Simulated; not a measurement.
# AlCu: one atom moved over a plane, part 2 of 2

The task, for AlCu: map the energy of atom 1 (Al) over a plane.

DFT r2SCAN, scalar-relativistic, plane waves, PAW. The steps go on from the part before.

### Step 8. Point p = -0.150, q = -0.150

input.yaml

```yaml
crystal:
  lattice:
    - [2.9568445749, 0.0, 0.0]
    - [0.0, 2.9568445749, 0.0]
    - [0.0, 0.0, 2.9568445749]
  atoms:
    - { symbol: Al, position: [-0.0507297547, 0.0, -0.0507297547] }
    - { symbol: Cu, position: [0.5, 0.5, 0.5] }
basis:
  ecutwfc: 500
kpoints:
  mp_grid: { grid: [20, 20, 20] }
hamiltonian:
  xc: r2scan
scf:
  occupations: { method: gaussian, width: 0.15 }
output:
  forces: true
  stress: true
  eigenvalues: true
  write_density: true
  write_potential: true
  elf: true
  volumetric_format: npy
```

Launch:

```console
dft run input.yaml --threads 2 --pin off --max-ram 5120MiB --backend cpu --events-out ev --progress --plain --runs-dir out
```

Log:

```text
Warning: RAYON_NUM_THREADS=2 ignored (pool sized by the plan → 2); use --threads N
Engine: dft, aarch64-unknown-linux-gnu
Pseudopotentials: kind: paw
Pseudopotential: Al, paw, valence charge 3, recommended cutoff 500 eV (meta_gga), Al.paw
Pseudopotential: Cu, paw, valence charge 19, recommended cutoff 500 eV (meta_gga), Cu.paw
Functional definition: r2SCAN
  parameter k0 = 0.174
  parameter k1 = 0.065
  parameter a1 = 4.9479
  exchange = r2scan_x(k0 = k0, k1 = k1, a1 = a1)
  correlation = r2scan_c
Crystal: 2 atoms, lattice volume = 25.851 Å³
Basis set: ecut = 500 eV, 691 PW (Γ), exchange–correlation on 96×96×96 points (64 copies of the dense FFT grid, shifted against one another)
Bands: 15, of which v1, the nominal top of the filled ones, is band 11 counted from 1 (10 counted from 0)
Symmetry: 4 space group operations
Space group: Amm2 (ITA 38), of the structure as read, at distance tolerance 3.0e-5 Å
k-points: 1221 of 8000 (time reversal used)
Non-local potential: Al, projectors of the file, l = 0: 2, l = 1: 2, l = 2: 1
Non-local potential: Cu, projectors of the file, l = 0: 3, l = 1: 2, l = 2: 3, l = 3: 1
PAW form: soft (Blöchl's): semilocal exchange-correlation on the pseudo side does not see the compensation charge
PAW frozen core: Al, regenerated for the run's functional (the file was generated under x = pbe(κ = 0.804, μ = 0.2195149727645171), c = pbe(β = 0.06672455060314922))
PAW frozen core: Cu, regenerated for the run's functional (the file was generated under x = pbe(κ = 0.804, μ = 0.2195149727645171), c = pbe(β = 0.06672455060314922))
PAW one-centre angular grid: Al, 302 points (default); XC on 160 Gauss nodes
PAW one-centre angular grid: Cu, 590 points (default); XC on 160 Gauss nodes
Initial density: superposition of atomic densities (neutral atoms: chi_scale 0, normalization atom), corrected by the library's trained network
Initial wavefunctions: pseudopotential atomic-orbital guess
Functional: x = r2scan, c = r2scan; τ floored in thin density (d = 2e-4 eV/Å³)
SCF iter   1: F=—  HF=-7171.883598 eV  |F-HF|=—  |Δ(HF+E_count)|=         —  Δρ=2.57e-2  dr2=1.19e-1  dr2_τ=7.46e-3  ethr=1.77e-3  ⟨swp⟩=4.1  Hψ=81695  notcnv=0
preconditioner: auto → none  [metal: Δε(μ)=0.004 eV  Ē_g=10.803 eV  σ=0.150 eV  W_gap=0.01  n_scr=6 (ndim 8)  ℏωp=27.3 eV  f_vac=0.000  D(μ)=0.64/eV (n_scr^D=0)  sad-step TF]
SCF iter   2: F=—  HF=-7171.889270 eV  |F-HF|=—  |Δ(HF+E_count)|=   5.67e-3  Δρ=1.50e-2  dr2=2.73e-2  dr2_τ=6.85e-4  ethr=5.40e-4  ⟨swp⟩=2.0  Hψ=40115  notcnv=0  defer=66
SCF iter   3: F=—  HF=-7171.875293 eV  |F-HF|=—  |Δ(HF+E_count)|=   1.40e-2  Δρ=2.44e-3  dr2=2.07e-3  dr2_τ=1.22e-5  ethr=1.24e-4  ⟨swp⟩=2.1  Hψ=31387  notcnv=0  defer=66
SCF iter   4: F=—  HF=-7171.874504 eV  |F-HF|=—  |Δ(HF+E_count)|=   7.89e-4  Δρ=9.69e-4  dr2=1.69e-4  dr2_τ=1.20e-6  ethr=9.42e-6  ⟨swp⟩=2.0  Hψ=27462  notcnv=0  defer=66
SCF iter   5: F=—  HF=-7171.874532 eV  |F-HF|=—  |Δ(HF+E_count)|=   2.84e-5  Δρ=1.93e-4  dr2=9.27e-6  dr2_τ=2.05e-7  ethr=7.66e-7  ⟨swp⟩=2.3  Hψ=25881  notcnv=0  defer=66
SCF iter   6: F=—  HF=-7171.874524 eV  |F-HF|=—  |Δ(HF+E_count)|=   7.72e-6  Δρ=8.78e-5  dr2=2.55e-6  dr2_τ=3.07e-8  ethr=4.21e-8  ⟨swp⟩=2.3  Hψ=26320  notcnv=0  defer=66
SCF iter   7: F=—  HF=-7171.874524 eV  |F-HF|=—  |Δ(HF+E_count)|=   3.94e-7  Δρ=2.97e-5  dr2=1.73e-7  dr2_τ=6.36e-10  ethr=1.16e-8  ⟨swp⟩=2.1  Hψ=22660  notcnv=0  defer=66
SCF iter   8: F=-7171.874524 eV  HF=-7171.874524 eV  |F-HF|=7.32e-9  |Δ(HF+E_count)|=   1.03e-9  Δρ=7.97e-6  dr2=1.03e-8  dr2_τ=5.74e-11  ethr=4.55e-10  ⟨swp⟩=7.3  Hψ=94977  notcnv=0
SCF 1 converged in 8 iterations: F = -7171.874524 eV  dr2 = 1.03e-8
SCF converged after 8 iterations
Free energy (F): -7171.874524 eV
Harris-Foulkes:  -7171.874524 eV  (|F-HF|=7.32e-9)
Internal energy: -7171.867083 eV  (E = F + TS)
E sigma→0 (E₀):  -7171.870803 eV
Entropy (-TS):   -0.007441 eV (-3.721 meV/atom)
Fermi energy:    13.722776 eV
--- Per-component energies (eV) ---
  E_band       = -448.306278
  E_kinetic    = 324.889743
  E_local      = -5165.335788  (includes V_loc(G=0)·N_el)
  E_nonlocal   = 401.075034
  E_hartree    = 2314.044807
  E_xc         = -122.076295
  E_vxc        = -158.715878  (∫ρ·V_xc dr)
  E_paw        = -2148.270623  (= ΣΔE_a)
  E_vpaw       = -489.042482  (= ΣTr[D̂ρ^β])
  E_aug_tail   = 0.000146  (compensation charges beyond the density's cutoff)
  E_vtau       = 10.743122  (kinetic-family band-sum trace: ∫τ·v_τ [+ j·A + Jᵃ·Aᵃ] dr)
  E_ewald      = -2775.832891
  E_core_change = -0.361216  (= ΣΔE_core)
  E_smearing   = -0.007441  (= −TS)
  E_closure    = -0.000000  (closes the sum)
  Σ components = -7171.874524   (vs F -7171.874524, Δ=0.00e0)
--- Forces (eV/Å), atoms counted from 1 ---
  atom   1  Al     0.76985356     0.00000000     0.76985356
  atom   2  Cu    -0.76987189     0.00000000    -0.76987189
  max |Σ_I F_I| component: 1.83e-5 eV/Å
--- Stress (GPa, compression-positive) ---
        2.037928       0.000000       2.851815
        0.000000       3.224303       0.000000
        2.851815       0.000000       2.037928
  P = ⅓ Tr σ = 2.4334 GPa (24.334 kbar)
--- Band table (eV; the first three rows and the last of 1221) ---
  k-point 0: bands = ["-104.4328", "-60.2445", "-60.2436", "-60.2272", "1.2064", "8.3035", "8.3221", "9.4718", "9.5145", "9.5246", "17.8845", "17.8884", "17.9511", "20.2603", "20.2664"]
  k-point 1: bands = ["-104.4328", "-60.2445", "-60.2437", "-60.2273", "1.2522", "8.3089", "8.3258", "9.4647", "9.5016", "9.5200", "17.2480", "17.9438", "17.9946", "20.2782", "20.8475"]
  k-point 2: bands = ["-104.4328", "-60.2445", "-60.2441", "-60.2276", "1.3895", "8.3179", "8.3403", "9.4360", "9.4646", "9.5146", "16.0571", "18.1081", "18.1573", "20.3269", "21.8079"]
  k-point 1220: bands = ["-104.4313", "-60.2530", "-60.2520", "-60.2356", "7.7338", "7.7623", "7.7717", "9.8935", "9.9033", "14.1159", "14.1623", "14.3032", "15.8785", "16.0499", "16.2165"]
```

It took 70 s on 2 threads of Arm Neoverse V1, shared host; peak memory 0.94 GiB.

The maps below are laid out on this run's own conventional cell (a, b, c = 2.957, 4.182, 4.182 Å).

Density in a lattice plane of the grid's cell (edges 2.96 and 4.18 Å, at 0.000 of the third edge), which holds Al and Cu.

Values in e/Å³, 12 rows by 8 columns:
```
 0.05  0.07  0.18  0.23  0.21  0.23  0.18  0.07
 0.10  0.15  0.25  0.26  0.25  0.26  0.25  0.15
 0.22  0.26  0.32  0.38  0.42  0.38  0.32  0.26
 0.25  0.29  0.46  1.35  2.58  1.35  0.46  0.29
 0.23  0.29  0.97  8.00 23.52  8.00  0.97  0.29
 0.17  0.25  1.53 19.50 52.66 19.50  1.53  0.25
 0.19  0.25  0.91  7.98 23.53  7.98  0.91  0.25
 0.18  0.21  0.37  1.27  2.53  1.27  0.37  0.21
 0.19  0.20  0.23  0.29  0.34  0.29  0.23  0.20
 0.18  0.19  0.20  0.20  0.19  0.20  0.20  0.19
 0.10  0.13  0.19  0.19  0.18  0.19  0.19  0.13
 0.06  0.07  0.17  0.20  0.19  0.20  0.17  0.07
```
Columns run along the first of these edges and rows up along the second, over one cell in 8 and 12 even steps from the bottom left corner. Atoms in the plane (fractional): Al at (0.00, 0.95), Cu at (0.50, 0.50).

ELF in the same plane.

Ten even steps from ' ' (0.01) to '@' (0.88):
```
        ::==++++++++++==::      
        --++****++****++--      
      ::++****++++++****++::    
....--++****++======++****++--..
====++**++==--::::::--==++**++==
++**++++==--::::::::::--==++++**
++++==--::::::::::::::::::--==++
====--::::::--==++==--::::::--==
==--::..::::++%%@@%%++::::..::--
----::..::--**@@@@@@**--::..::--
--::::..::::++%%@@%%++::::..::::
----::....::--==++==--::....::--
==----::....::::::::::....::----
======--::..............::--====
++++++==--::::......::::--==++++
++++++++====----::----====++++++
----==++++++====--====++++++==--
  ..::--==++++======++++==--::..
      ..--++++++++++++++--..    
        ::==++++++++++==::      
```
Columns run along the first of these edges and rows up along the second, over one cell in 16 and 20 even steps from the bottom left corner. Atoms in the plane (fractional): Al at (0.00, 0.95), Cu at (0.50, 0.50).

Both are smooth fields of the valence electrons: close to the nuclei they are not physical.

The highest ELF values outside the cores: 0.57 on the Al–Cu line, 1.0 Å from Al; 0.55 in the shell around Al, 1.1 Å from Al; 0.54 beside Al, off the lines to its neighbours, 1.1 Å from Al.

### Step 9. All points together

Energy above the undisturbed cell in eV/cell; points alike by symmetry are filled in, and a dash was not computed:

```
 p \ q  -0.300  -0.150  0.000  0.150  0.300
-0.300   0.493   0.284  0.214  0.284  0.493
-0.150   0.284   0.111  0.054  0.111  0.284
 0.000   0.214   0.054  0.000  0.054  0.214
 0.150   0.284   0.111  0.054  0.111  0.284
 0.300   0.493   0.284  0.214  0.284  0.493
```

Pressure in GPa:

| p \ q | -0.300 | -0.150 | 0.000 | 0.150 | 0.300 |
| --- | --- | --- | --- | --- | --- |
| -0.300 | 10.0 | 6.0 | 4.7 | 6.0 | 10.0 |
| -0.150 | 6.0 | 2.4 | 1.2 | 2.4 | 6.0 |
| 0.000 | 4.7 | 1.2 | 0.0 | 1.2 | 4.7 |
| 0.150 | 6.0 | 2.4 | 1.2 | 2.4 | 6.0 |
| 0.300 | 10.0 | 6.0 | 4.7 | 6.0 | 10.0 |

### Step 10. Results

This closing draws on all 2 parts.

| quantity | value |
| --- | --- |
| highest point | 0.493 eV/cell at (p, q) = (-0.300, -0.300) |
| lowest point away from the origin | 0.054 eV/cell at (-0.150, 0.000) |

**Reading.** No computed point lies below the origin. 
